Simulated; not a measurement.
# Hf (Im-3m): compression over a wide range, part 2 of 2

How does Hf (Im-3m) respond to strong compression and slight expansion? The run doesn't test whether this is the element's stable form.

DFT PBEsol, scalar-relativistic, plane waves, PAW. The steps go on from the part before.

## Step 7: Volume × 0.8

Input file input.yaml:

```yaml
crystal:
  lattice:
    - [-1.620197103, 1.620197103, 1.620197103]
    - [1.620197103, -1.620197103, 1.620197103]
    - [1.620197103, 1.620197103, -1.620197103]
  atoms:
    - { symbol: Hf, position: [0.0, 0.0, 0.0] }
basis:
  ecutwfc: 420
  ecutrho_ratio: 4
kpoints:
  mp_grid: { grid: [20, 20, 20] }
hamiltonian:
  xc: pbesol
scf:
  occupations: { method: gaussian, width: 0.05 }
output:
  forces: true
  stress: true
  eigenvalues: true
```

The run is started by

```
$ dft run input.yaml --threads 1 --pin off --max-ram 2560MiB --backend cpu --events-out ev --progress --plain --runs-dir out
```

The log of the run, shortened:

```text
Warning: RAYON_NUM_THREADS=1 ignored (pool sized by the plan → 1); use --threads N
[...]
Pseudopotentials: kind: paw
Pseudopotential: Hf, paw, valence charge 26, recommended cutoff 420 eV (normal), Hf.paw
Functional definition: PBEsol
[...]
Crystal: 1 atoms, lattice volume = 17.012 Å³
Basis set: ecut = 420 eV, 321 PW (Γ), exchange–correlation on 40×40×40 points (8 copies of the dense FFT grid, shifted against one another)
Bands: 17, of which v1, the nominal top of the filled ones, is band 13 counted from 1 (12 counted from 0)
Symmetry: 48 space group operations
Space group: Im-3m (ITA 229), of the structure as read, at distance tolerance 2.6e-5 Å
k-points: 256 of 8000
[...]
SCF iter   1: F=—  HF=-15597.478334 eV  |F-HF|=—  |Δ(HF+E_count)|=         —  Δρ=4.45e-3  dr2=1.83e-3  ethr=1.77e-3  ⟨swp⟩=5.3  Hψ=19981  notcnv=0
[...]
SCF iter   7: F=-15597.479143 eV  HF=-15597.479143 eV  |F-HF|=2.25e-9  |Δ(HF+E_count)|=   2.54e-8  Δρ=3.61e-6  dr2=2.06e-9  ethr=7.38e-11  ⟨swp⟩=4.7  Hψ=15998  notcnv=0
[...]
SCF converged after 7 iterations
Free energy (F): -15597.479143 eV
[...]
E sigma→0 (E₀):  -15597.478380 eV
Entropy (-TS):   -0.001525 eV (-1.525 meV/atom)
Fermi energy:    26.080783 eV
[...]
--- Forces (eV/Å), atoms counted from 1 ---
  atom   1  Hf     0.00000000    -0.00000000    -0.00000000
[...]
--- Stress (GPa, compression-positive) ---
       34.354594       0.000000       0.000000
       -0.000000      34.354594      -0.000000
        0.000000      -0.000000      34.354594
  P = ⅓ Tr σ = 34.3546 GPa (343.546 kbar)
--- Band table (eV; the first three rows and the last of 256) ---
  k-point 0: bands = ["-34.8836", "-2.7119", "-2.7119", "-2.7119", "15.2242", "15.2242", "15.2242", "15.3918", "15.3918", "15.3918", "15.4571", "18.3067", "27.7149", "27.7149", "27.7149", "31.3696", "31.3696"]
[...]
```

Run time: 4 s. Hardware: 1 thread of Arm Neoverse V2, shared host; peak memory 0.34 GiB.

This gives: volume 17.012 Å³/atom, pressure 34.35 GPa, a metal on this mesh.

## Step 8: Volume × 0.76

input.yaml: that of step 7 with these lines changed.

```diff
@@ -2,5 +2,5 @@
   lattice:
-    - [-1.620197103, 1.620197103, 1.620197103]
-    - [1.620197103, -1.620197103, 1.620197103]
-    - [1.620197103, 1.620197103, -1.620197103]
+    - [-1.5927308291, 1.5927308291, 1.5927308291]
+    - [1.5927308291, -1.5927308291, 1.5927308291]
+    - [1.5927308291, 1.5927308291, -1.5927308291]
   atoms:
```

The run is started by

```
$ dft run input.yaml --threads 1 --pin off --max-ram 2560MiB --backend cpu --events-out ev --progress --plain --runs-dir out
```

The log of the run, shortened:

```text
Warning: RAYON_NUM_THREADS=1 ignored (pool sized by the plan → 1); use --threads N
[...]
[... 3 set-up lines as earlier in the session ...]
[...]
Crystal: 1 atoms, lattice volume = 16.162 Å³
Basis set: ecut = 420 eV, 321 PW (Γ), exchange–correlation on 40×40×40 points (8 copies of the dense FFT grid, shifted against one another)
Bands: 17, of which v1, the nominal top of the filled ones, is band 13 counted from 1 (12 counted from 0)
[... 1 set-up line as earlier in the session ...]
Space group: Im-3m (ITA 229), of the structure as read, at distance tolerance 2.5e-5 Å
k-points: 256 of 8000
[...]
SCF iter   1: F=—  HF=-15597.265990 eV  |F-HF|=—  |Δ(HF+E_count)|=         —  Δρ=4.51e-3  dr2=1.61e-3  ethr=1.77e-3  ⟨swp⟩=5.5  Hψ=20246  notcnv=0
[...]
SCF iter   7: F=-15597.268016 eV  HF=-15597.268016 eV  |F-HF|=1.17e-9  |Δ(HF+E_count)|=   2.09e-8  Δρ=3.18e-6  dr2=1.46e-9  ethr=7.89e-11  ⟨swp⟩=4.8  Hψ=16406  notcnv=0
[...]
SCF converged after 7 iterations
Free energy (F): -15597.268016 eV
[...]
E sigma→0 (E₀):  -15597.267213 eV
Entropy (-TS):   -0.001605 eV (-1.605 meV/atom)
Fermi energy:    27.527627 eV
[...]
--- Forces (eV/Å), atoms counted from 1 ---
  atom   1  Hf     0.00000000     0.00000000     0.00000000
[...]
--- Stress (GPa, compression-positive) ---
       45.445875       0.000000       0.000000
        0.000000      45.445875      -0.000000
        0.000000      -0.000000      45.445875
  P = ⅓ Tr σ = 45.4459 GPa (454.459 kbar)
--- Band table (eV; the first three rows and the last of 256) ---
  k-point 0: bands = ["-33.3960", "-1.0846", "-1.0846", "-1.0846", "16.7427", "16.7427", "16.7427", "16.9370", "16.9370", "16.9370", "17.0115", "19.6556", "29.1666", "29.1666", "29.1666", "32.9980", "32.9980"]
[...]
```

It took 3.8 s on 1 thread of Arm Neoverse V2, shared host; peak memory 0.34 GiB.

Read off: volume 16.162 Å³/atom, pressure 45.45 GPa, no gap.

## Step 9: Volume × 0.72

input.yaml: that of step 8 with these lines changed.

```diff
@@ -2,5 +2,5 @@
   lattice:
-    - [-1.5927308291, 1.5927308291, 1.5927308291]
-    - [1.5927308291, -1.5927308291, 1.5927308291]
-    - [1.5927308291, 1.5927308291, -1.5927308291]
+    - [-1.5642831039, 1.5642831039, 1.5642831039]
+    - [1.5642831039, -1.5642831039, 1.5642831039]
+    - [1.5642831039, 1.5642831039, -1.5642831039]
   atoms:
```

The run is started by

```
$ dft run input.yaml --threads 1 --pin off --max-ram 2560MiB --backend cpu --events-out ev --progress --plain --runs-dir out
```

The log of the run, shortened:

```text
Warning: RAYON_NUM_THREADS=1 ignored (pool sized by the plan → 1); use --threads N
[...]
[... 3 set-up lines as earlier in the session ...]
[...]
Crystal: 1 atoms, lattice volume = 15.311 Å³
Basis set: ecut = 420 eV, 321 PW (Γ), exchange–correlation on 40×40×40 points (8 copies of the dense FFT grid, shifted against one another)
Bands: 17, of which v1, the nominal top of the filled ones, is band 13 counted from 1 (12 counted from 0)
[... 2 set-up lines as earlier in the session ...]
k-points: 256 of 8000
[...]
SCF iter   1: F=—  HF=-15596.988802 eV  |F-HF|=—  |Δ(HF+E_count)|=         —  Δρ=4.48e-3  dr2=1.26e-3  ethr=1.77e-3  ⟨swp⟩=5.6  Hψ=20606  notcnv=0
[...]
SCF iter   7: F=-15596.992399 eV  HF=-15596.992399 eV  |F-HF|=2.17e-9  |Δ(HF+E_count)|=   5.21e-8  Δρ=3.38e-6  dr2=1.55e-9  ethr=1.09e-10  ⟨swp⟩=5.2  Hψ=17512  notcnv=0
[...]
SCF converged after 7 iterations
Free energy (F): -15596.992399 eV
[...]
E sigma→0 (E₀):  -15596.992003 eV
Entropy (-TS):   -0.000793 eV (-0.793 meV/atom)
Fermi energy:    29.170775 eV
[...]
--- Forces (eV/Å), atoms counted from 1 ---
  atom   1  Hf    -0.00000000    -0.00000000     0.00000000
[...]
--- Stress (GPa, compression-positive) ---
       59.048640       0.000000      -0.000000
        0.000000      59.048640      -0.000000
        0.000000      -0.000000      59.048640
  P = ⅓ Tr σ = 59.0486 GPa (590.486 kbar)
--- Band table (eV; the first three rows and the last of 256) ---
  k-point 0: bands = ["-31.7814", "0.7043", "0.7043", "0.7043", "18.3987", "18.3987", "18.3987", "18.6252", "18.6252", "18.6252", "18.7110", "21.1731", "30.7633", "30.7633", "30.7633", "34.7863", "34.7863"]
[...]
```

Run time: 3.8 s. Hardware: 1 thread of Arm Neoverse V2, shared host; peak memory 0.33 GiB.

This gives: volume 15.311 Å³/atom, pressure 59.05 GPa, no gap.

## Step 10: Volume × 0.68

input.yaml: that of step 9 with these lines changed.

```diff
@@ -2,5 +2,5 @@
   lattice:
-    - [-1.5642831039, 1.5642831039, 1.5642831039]
-    - [1.5642831039, -1.5642831039, 1.5642831039]
-    - [1.5642831039, 1.5642831039, -1.5642831039]
+    - [-1.5347612537, 1.5347612537, 1.5347612537]
+    - [1.5347612537, -1.5347612537, 1.5347612537]
+    - [1.5347612537, 1.5347612537, -1.5347612537]
   atoms:
```

The run is started by

```
$ dft run input.yaml --threads 1 --pin off --max-ram 2560MiB --backend cpu --events-out ev --progress --plain --runs-dir out
```

The log of the run, shortened:

```text
Warning: RAYON_NUM_THREADS=1 ignored (pool sized by the plan → 1); use --threads N
[...]
[... 3 set-up lines as earlier in the session ...]
[...]
Crystal: 1 atoms, lattice volume = 14.460 Å³
Basis set: ecut = 420 eV, 321 PW (Γ), exchange–correlation on 36×36×36 points (8 copies of the dense FFT grid, shifted against one another)
Bands: 17, of which v1, the nominal top of the filled ones, is band 13 counted from 1 (12 counted from 0)
[... 1 set-up line as earlier in the session ...]
Space group: Im-3m (ITA 229), of the structure as read, at distance tolerance 2.4e-5 Å
k-points: 256 of 8000
[...]
SCF iter   1: F=—  HF=-15596.627553 eV  |F-HF|=—  |Δ(HF+E_count)|=         —  Δρ=4.66e-3  dr2=9.66e-4  ethr=1.77e-3  ⟨swp⟩=5.8  Hψ=21150  notcnv=0
[...]
SCF iter   6: F=-15596.632921 eV  HF=-15596.632921 eV  |F-HF|=1.70e-9  |Δ(HF+E_count)|=   9.92e-8  Δρ=1.71e-5  dr2=1.69e-8  ethr=2.26e-10  ⟨swp⟩=7.8  Hψ=24708  notcnv=0
[...]
SCF converged after 6 iterations
Free energy (F): -15596.632921 eV
[...]
E sigma→0 (E₀):  -15596.632584 eV
Entropy (-TS):   -0.000676 eV (-0.676 meV/atom)
Fermi energy:    30.939831 eV
[...]
--- Forces (eV/Å), atoms counted from 1 ---
  atom   1  Hf     0.00000000    -0.00000000    -0.00000000
[...]
--- Stress (GPa, compression-positive) ---
       77.094246      -0.000000      -0.000000
       -0.000000      77.094246       0.000000
       -0.000000       0.000000      77.094246
  P = ⅓ Tr σ = 77.0942 GPa (770.942 kbar)
--- Band table (eV; the first three rows and the last of 256) ---
  k-point 0: bands = ["-30.0279", "2.6767", "2.6767", "2.6767", "20.2105", "20.2105", "20.2105", "20.4762", "20.4762", "20.4762", "20.5751", "22.8922", "32.5256", "32.5256", "32.5256", "36.7588", "36.7588"]
[...]
```

Run time: 3.6 s. Hardware: 1 thread of Arm Neoverse V2, shared host; peak memory 0.33 GiB.

This gives: volume 14.460 Å³/atom, pressure 77.09 GPa, a metal on this mesh.

## Step 11: Volume × 0.64

input.yaml: that of step 10 with these lines changed.

```diff
@@ -2,5 +2,5 @@
   lattice:
-    - [-1.5347612537, 1.5347612537, 1.5347612537]
-    - [1.5347612537, -1.5347612537, 1.5347612537]
-    - [1.5347612537, 1.5347612537, -1.5347612537]
+    - [-1.5040577563, 1.5040577563, 1.5040577563]
+    - [1.5040577563, -1.5040577563, 1.5040577563]
+    - [1.5040577563, 1.5040577563, -1.5040577563]
   atoms:
```

The run is started by

```
$ dft run input.yaml --threads 1 --pin off --max-ram 2560MiB --backend cpu --events-out ev --progress --plain --runs-dir out
```

The log of the run, shortened:

```text
Warning: RAYON_NUM_THREADS=1 ignored (pool sized by the plan → 1); use --threads N
[...]
[... 3 set-up lines as earlier in the session ...]
[...]
Crystal: 1 atoms, lattice volume = 13.610 Å³
Basis set: ecut = 420 eV, 249 PW (Γ), exchange–correlation on 36×36×36 points (8 copies of the dense FFT grid, shifted against one another)
Bands: 17, of which v1, the nominal top of the filled ones, is band 13 counted from 1 (12 counted from 0)
[... 2 set-up lines as earlier in the session ...]
k-points: 256 of 8000
[...]
SCF iter   1: F=—  HF=-15596.155375 eV  |F-HF|=—  |Δ(HF+E_count)|=         —  Δρ=7.42e-3  dr2=2.23e-3  ethr=1.77e-3  ⟨swp⟩=5.7  Hψ=21440  notcnv=0
[...]
SCF iter   6: F=-15596.163171 eV  HF=-15596.163171 eV  |F-HF|=7.32e-9  |Δ(HF+E_count)|=   1.04e-7  Δρ=6.07e-6  dr2=1.99e-9  ethr=1.66e-10  ⟨swp⟩=8.3  Hψ=25493  notcnv=0
[...]
SCF converged after 6 iterations
Free energy (F): -15596.163171 eV
[...]
E sigma→0 (E₀):  -15596.162973 eV
Entropy (-TS):   -0.000396 eV (-0.396 meV/atom)
Fermi energy:    32.925437 eV
[...]
--- Forces (eV/Å), atoms counted from 1 ---
  atom   1  Hf     0.00000000    -0.00000000     0.00000000
[...]
--- Stress (GPa, compression-positive) ---
      100.897530       0.000000       0.000000
        0.000000     100.897530      -0.000000
       -0.000000      -0.000000     100.897530
  P = ⅓ Tr σ = 100.8975 GPa (1008.975 kbar)
--- Band table (eV; the first three rows and the last of 256) ---
  k-point 0: bands = ["-28.1095", "4.8718", "4.8718", "4.8718", "22.2094", "22.2094", "22.2094", "22.5233", "22.5233", "22.5233", "22.6376", "24.8554", "34.4857", "34.4857", "34.4857", "38.9502", "38.9502"]
[...]
```

Run time: 3.5 s. Hardware: 1 thread of Arm Neoverse V2, shared host; peak memory 0.33 GiB.

In short: volume 13.610 Å³/atom, pressure 100.90 GPa, no gap.

## Step 12: The curve

| volume (Å³/atom) | energy above the lowest (meV/atom) | pressure (GPa) | gap on the mesh (eV) | space group |
| --- | --- | --- | --- | --- |
| 13.610 | 1695.3 | 100.9 | 0.00 | Im-3m |
| 14.460 | 1225.7 | 77.1 | 0.00 | Im-3m |
| 15.311 | 866.3 | 59.0 | 0.00 | Im-3m |
| 16.162 | 591.1 | 45.4 | 0.00 | Im-3m |
| 17.012 | 379.9 | 34.4 | 0.00 | Im-3m |
| 17.863 | 226.8 | 23.9 | 0.00 | Im-3m |
| 18.714 | 120.9 | 16.4 | 0.00 | Im-3m |
| 19.564 | 50.6 | 10.2 | 0.00 | Im-3m |
| 20.415 | 11.7 | 4.6 | 0.00 | Im-3m |
| 21.265 | 0.0 | 0.0 | 0.00 | Im-3m |
| 22.116 | 10.4 | -3.9 | 0.00 | Im-3m |

## Step 13: Summary of results

What follows sums up all 2 parts. Changes of volume or cell count from the first structure of part 1.

| quantity | value |
| --- | --- |
| range of pressure | -3.9 to 100.9 GPa |
| V0 (fit) | 21.30 Å³/atom |
| B0 (fit) | 100 GPa |
| B0′ (fit) | 3.61 |

In words: A third-order Birch-Murnaghan fit follows the points with an rms miss of 1.08 meV/atom. The k mesh is not the same at all volumes. Symmetry fixes shape and sites, so only the volume changes. Other structures may be lower in enthalpy at these pressures. Spin–orbit coupling is left out, though the cell holds Hf; in elements this heavy it can shift levels and gaps by tenths of an eV.
